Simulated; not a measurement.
# GaH3+ (doublet): one geometry, many settings at a displaced geometry (v2)

What do other methods and options give for GaH3+ (doublet) at this geometry, and how long do they take?

Program: an electronic-structure code, Gaussian basis. Level of theory: the settings change from run to run. These are calculated values, not measurements.

16 further runs of the same task are left out: 6 for a known fault of the program, 4 that didn't finish, 6 set aside as unsound or not needed.

## (1) The system

The geometry is a PBE0/def2-TZVP stationary point (not a proven minimum) with its atoms shifted at random (size 0.100 Å). No spin-orbit coupling is included. The filled d shell of Ga may be among the frozen orbitals whatever the setting's name suggests; the logs give the count.

4 atoms, charge 1, spin multiplicity 2.

Atoms are counted from 1 here; the program's logs count them from 0.

Bond lengths: Ga1–H3 1.529 Å, Ga1–H4 1.549 Å. Angles: H3–Ga1–H4 173.7°.

## (2) CCSD(T) on ROHF/6-31G*

Input file in.yaml:

```yaml
crystal:
  periodic: [false, false, false]
  atoms:
    - {symbol: Ga, position_ang: [0.003578, 0.026649, -0.000508]}
    - {symbol: H, position_ang: [-0.161296, -2.037568, 0.011086]}
    - {symbol: H, position_ang: [-0.084675, 0.124704, -1.524264]}
    - {symbol: H, position_ang: [-0.001567, 0.069435, 1.548290]}
basis:
  gaussian: {orbitals: "6-31G*"}
total_charge: 1
magnetization: {spin_polarized: false, initial_magnetization: 1}
correlation: {method: ccsd_t, electrons: valence}
accuracy: high
output: {forces: true}
```

Command:

```sh
$ dft run in.yaml --threads 1 --pin off --events-out ev --progress --plain --max-ram 2393MiB
```

Log, shortened:

```text
Functional definition: HF
  name "HF"
  cite "Fock, Z. Phys. 61, 126 (1930) doi:10.1007/BF01340294"
  parent pbe
[...]
723 factors; integrals over basis functions are off by at most 3.0e-9 eV
[...]
mean field -52363.66076068 eV, -1924.3290395908 hartree, gradient 2.1e-9 eV, S^2 0.750000; 0 other end points of the search recorded, 0 dependent functions left out
[...]
9 core orbitals not correlated: weight in the atoms' cores, before any rotation towards them, 1.000 or more for the frozen orbitals, at most 0.000 for the correlated occupied ones
reference -52363.66076068 eV, -1924.3290395908 hartree; 8, 7 occupied and 24, 25 virtual orbitals, 723 factors
second order -6.23016249 eV of doubles, -0.00814694 eV of singles
cycle   1  -5.77632880 eV  change    4.6e-1 eV  update   7.5e-2
[...]
cycle  24  -6.13061246 eV  change  -7.5e-10 eV  update   1.3e-9
perturbative correction -0.11440817 eV, -0.0042044228 hartree
[...]
Total energy: -52369.90578131 eV, -1924.5585398660 hartree
Atom 0 at     0.003578     0.026649    -0.000508 Å, force    -0.119716     0.086380     0.317420 eV/Å
Atom 1 at    -0.161296    -2.037568     0.011086 Å, force    -0.012090    -0.256399    -0.004104 eV/Å
Atom 2 at    -0.084675     0.124704    -1.524264 Å, force     0.055163     0.093314    -0.387671 eV/Å
Atom 3 at    -0.001567     0.069435     1.548290 Å, force     0.076642     0.076705     0.074355 eV/Å
Dipole moment:     0.003209    -0.160223     0.000694 e Å
```

It took 5 s on 1 thread of Arm Neoverse V2, shared host.

From the report: correlation -6.2450 eV; T1 0.016; largest double amplitude 0.07.

## (3) CCSDT(Q)/B on UHF/6-31G

Changes to in.yaml since step 2:

```diff
@@ -8,7 +8,5 @@
 basis:
-  gaussian: {orbitals: "6-31G*"}
+  gaussian: {orbitals: 6-31G}
 total_charge: 1
-magnetization: {spin_polarized: false, initial_magnetization: 1}
-correlation: {method: ccsd_t, electrons: valence}
-accuracy: high
-output: {forces: true}
+magnetization: {spin_polarized: true, initial_magnetization: 1}
+correlation: {method: ccsdt_q_b, electrons: valence}
```

Same command.

Log, shortened:

```text
Functional definition: HF
  name "HF"
  cite "Fock, Z. Phys. 61, 126 (1930) doi:10.1007/BF01340294"
  parent pbe
[...]
591 factors; integrals over basis functions are off by at most 2.4e-7 eV
[...]
mean field -52362.32441399 eV, -1924.2799297558 hartree, gradient 7.0e-6 eV, S^2 0.752642; 0 other end points of the search recorded, 0 dependent functions left out
9 core orbitals not correlated: weight in the atoms' cores, before any rotation towards them, 1.000 or more for the frozen orbitals, at most 0.000 for the correlated occupied ones
reference -52362.32441399 eV, -1924.2799297558 hartree; 8, 7 occupied and 18, 19 virtual orbitals, 591 factors
second order -5.48988052 eV of doubles, -0.00000000 eV of singles
cycle   1  -5.16681886 eV  change    3.2e-1 eV  update   5.9e-2
[...]
cycle  17  -5.50413805 eV  change   -2.4e-7 eV  update   7.4e-7
perturbative correction 0.00097131 eV, 0.0000356950 hartree
Total energy: -52367.82758073 eV, -1924.4821674033 hartree
```

Run time: 11 s. Hardware: 1 thread of Arm Neoverse V2, shared host.

From the report: ⟨S²⟩ of the determinant 0.753 (pure doublet: 0.75); correlation -5.5032 eV; T1 0.010; largest double amplitude 0.07.

## (4) BCCD(T) on UHF/def2-TZVP

Changes to in.yaml since step 3:

```diff
@@ -8,5 +8,7 @@
 basis:
-  gaussian: {orbitals: 6-31G}
+  gaussian: {orbitals: def2-TZVP}
 total_charge: 1
 magnetization: {spin_polarized: true, initial_magnetization: 1}
-correlation: {method: ccsdt_q_b, electrons: valence}
+correlation: {method: bccd_t, electrons: outside_noble_gas}
+accuracy: high
+output: {forces: true}
```

Launched as before.

Log, shortened:

```text
Functional definition: HF
  name "HF"
  cite "Fock, Z. Phys. 61, 126 (1930) doi:10.1007/BF01340294"
  parent pbe
[...]
1048 factors; integrals over basis functions are off by at most 4.7e-9 eV
[...]
mean field -52371.58144748 eV, -1924.6201194620 hartree, gradient 2.8e-8 eV, S^2 0.752928; 0 other end points of the search recorded, 0 dependent functions left out
14 core orbitals not correlated: weight in the atoms' cores, before any rotation towards them, 0.997 or more for the frozen orbitals, at most 0.001 for the correlated occupied ones
reference -52371.58144748 eV, -1924.6201194620 hartree; 3, 2 occupied and 49, 50 virtual orbitals, 1048 factors
second order -1.57959368 eV of doubles, -0.00000000 eV of singles
cycle   1  -1.90519346 eV  change   -3.3e-1 eV  update   4.7e-2
[...]
cycle  24  -2.05919998 eV  change  -4.2e-10 eV  update  3.9e-10
perturbative correction -0.02869443 eV, -0.0010545008 hartree
[...]
Total energy: -52373.66934189 eV, -1924.6968481663 hartree
Atom 0 at     0.003578     0.026649    -0.000508 Å, force    -0.138489    -0.013715     0.329577 eV/Å
Atom 1 at    -0.161296    -2.037568     0.011086 Å, force    -0.004144    -0.164138    -0.003904 eV/Å
Atom 2 at    -0.084675     0.124704    -1.524264 Å, force     0.062864     0.096439    -0.305494 eV/Å
Atom 3 at    -0.001567     0.069435     1.548290 Å, force     0.079769     0.081414    -0.020179 eV/Å
Dipole moment:     0.006723    -0.172349     0.000927 e Å
```

It took 12 s on 1 thread of Arm Neoverse V2, shared host; peak memory 0.5 GiB.

From the report: ⟨S²⟩ of the determinant 0.753 (pure doublet: 0.75); correlation -2.0879 eV; largest double amplitude 0.05.

## (5) MRCISD+Q(relaxed)(3,8)/6-31G*

Input file in.yaml:

```yaml
crystal:
  periodic: [false, false, false]
  atoms:
    - {symbol: Ga, position_ang: [0.003578, 0.026649, -0.000508]}
    - {symbol: H, position_ang: [-0.161296, -2.037568, 0.011086]}
    - {symbol: H, position_ang: [-0.084675, 0.124704, -1.524264]}
    - {symbol: H, position_ang: [-0.001567, 0.069435, 1.548290]}
basis:
  gaussian: {orbitals: "6-31G*"}
total_charge: 1
magnetization: {spin_polarized: false, initial_magnetization: 1}
correlation: {method: fic_mrcisd_q_relaxed, electrons: outside_noble_gas, active_space: {window: {electrons: 3, orbitals: 8}}}
```

Same command.

Log, shortened:

```text
Functional definition: HF
  name "HF"
  cite "Fock, Z. Phys. 61, 126 (1930) doi:10.1007/BF01340294"
  parent pbe
[...]
407 factors; integrals over basis functions are off by at most 4.6e-4 eV
[...]
mean field -52363.66064618 eV, -1924.3290353832 hartree, gradient 2.9e-6 eV, S^2 0.750000; 0 other end points of the search recorded, 0 dependent functions left out
reference -52363.66064618 eV, -1924.3290353832 hartree; 17, 16 occupied and 24, 25 virtual orbitals, 407 factors
state -52364.33778468 eV, -1924.3539197641 hartree
contracted CI cycle   1: correlation 0.00000000 eV, 0.0000000000 hartree, residual 5.96e0 eV
contracted CI cycle   2: correlation -0.78541717 eV, -0.0288635485 hartree, residual 1.68e0 eV
contracted CI cycle   3: correlation -0.85287895 eV, -0.0313427235 hartree, residual 7.36e-1 eV
contracted CI cycle   4: correlation -0.86502663 eV, -0.0317891424 hartree, residual 3.20e-1 eV
contracted CI cycle   5: correlation -0.86736228 eV, -0.0318749758 hartree, residual 1.51e-1 eV
contracted CI cycle   6: correlation -0.86791118 eV, -0.0318951475 hartree, residual 7.52e-2 eV
contracted CI cycle   7: correlation -0.86803548 eV, -0.0318997155 hartree, residual 2.80e-2 eV
contracted CI cycle   8: correlation -0.86805377 eV, -0.0319003878 hartree, residual 1.25e-2 eV
contracted CI cycle   9: correlation -0.86805758 eV, -0.0319005278 hartree, residual 5.94e-3 eV
contracted CI cycle  10: correlation -0.86805847 eV, -0.0319005605 hartree, residual 2.96e-3 eV
contracted CI cycle  11: correlation -0.86805870 eV, -0.0319005688 hartree, residual 1.45e-3 eV
contracted CI cycle  12: correlation -0.86805875 eV, -0.0319005708 hartree, residual 7.42e-4 eV
state -52364.33778468 eV, -1924.3539197641 hartree; corrected -52365.23150668 eV, -1924.3867634416 hartree
Total energy: -52365.23150668 eV, -1924.3867634416 hartree
```

Wall time 3.4 s (1 thread of Arm Neoverse V2, shared host); peak memory 0.27 GiB.

From the report: 224 determinants; active occupations 1.96, 1.00, 0.02, 0.01, 0.01, 0.00, 0.00, 0.00.

## (6) CCSDT on UHF/aug-cc-pVDZ

Input file in.yaml:

```yaml
crystal:
  periodic: [false, false, false]
  atoms:
    - {symbol: Ga, position_ang: [0.003578, 0.026649, -0.000508]}
    - {symbol: H, position_ang: [-0.161296, -2.037568, 0.011086]}
    - {symbol: H, position_ang: [-0.084675, 0.124704, -1.524264]}
    - {symbol: H, position_ang: [-0.001567, 0.069435, 1.548290]}
basis:
  gaussian: {orbitals: aug-cc-pVDZ, point_charges: [{charge: -1.00, position_ang: [4.774, 0.586, 0.718]}]}
total_charge: 1
magnetization: {spin_polarized: true, initial_magnetization: 1}
correlation: {method: ccsdt, electrons: outside_noble_gas, diis_vectors: 1}
output: {forces: true}
```

The command is unchanged.

Log, shortened:

```text
Functional definition: HF
  name "HF"
  cite "Fock, Z. Phys. 61, 126 (1930) doi:10.1007/BF01340294"
  parent pbe
[...]
1120 factors; integrals over basis functions are off by at most 2.1e-7 eV
[...]
mean field -52373.67424079 eV, -1924.6970281976 hartree, gradient 1.3e-6 eV, S^2 0.753087; 0 other end points of the search recorded, 0 dependent functions left out
14 core orbitals not correlated: weight in the atoms' cores, before any rotation towards them, 0.997 or more for the frozen orbitals, at most 0.001 for the correlated occupied ones
reference -52373.67424079 eV, -1924.6970281976 hartree; 3, 2 occupied and 46, 47 virtual orbitals, 1120 factors
second order -1.45031541 eV of doubles, -0.00000000 eV of singles
cycle   1  -1.78459026 eV  change   -3.3e-1 eV  update   4.9e-2
[...]
cycle  21  -1.97934489 eV  change    1.6e-8 eV  update   5.3e-7
[...]
Total energy: -52375.65358568 eV, -1924.7697677808 hartree
Atom 0 at     0.003578     0.026649    -0.000508 Å, force     0.677765     0.154303     0.420134 eV/Å
Atom 1 at    -0.161296    -2.037568     0.011086 Å, force     0.022103    -0.206481     0.005603 eV/Å
Atom 2 at    -0.084675     0.124704    -1.524264 Å, force    -0.033785     0.082339    -0.319252 eV/Å
Atom 3 at    -0.001567     0.069435     1.548290 Å, force    -0.037369     0.059701    -0.004784 eV/Å
Dipole moment:     0.114616    -0.147774     0.023369 e Å
```

Wall time 51 s (1 thread of Arm Neoverse V2, shared host); peak memory 0.68 GiB.

From the report: ⟨S²⟩ of the determinant 0.753 (pure doublet: 0.75); correlation -1.9793 eV; T1 0.015; largest double amplitude 0.04.

## (7) All runs side by side

| level | correlated | functions | energy (eV) | time |
| --- | --- | --- | --- | --- |
| CCSD(T) on ROHF/6-31G* | valence | 41 | -52369.9058 | 5 s |
| CCSDT(Q)/B on UHF/6-31G | valence | 35 | -52367.8276 | 11 s |
| BCCD(T) on UHF/def2-TZVP | outside noble gas | 66 | -52373.6693 | 12 s |
| MRCISD+Q(relaxed)(3,8)/6-31G* | outside noble gas | 41 | -52365.2315 | 3.4 s |
| CCSDT on UHF/aug-cc-pVDZ (beside a point charge) | outside noble gas | 63 | -52375.6536 | 51 s |

## (8) Outcome

```
quantity                                                   value
    runs                                                       5
quickest                    MRCISD+Q(relaxed)(3,8)/6-31G*, 3.4 s
 slowest  CCSDT on UHF/aug-cc-pVDZ (beside a point charge), 51 s
```

**Reading.** Total energies in different bases, with other cores or another treatment of relativity can't be set against each other. CCSDT on UHF/aug-cc-pVDZ (beside a point charge) took 15 times as long as MRCISD+Q(relaxed)(3,8)/6-31G*; the jobs differ in more than the method.
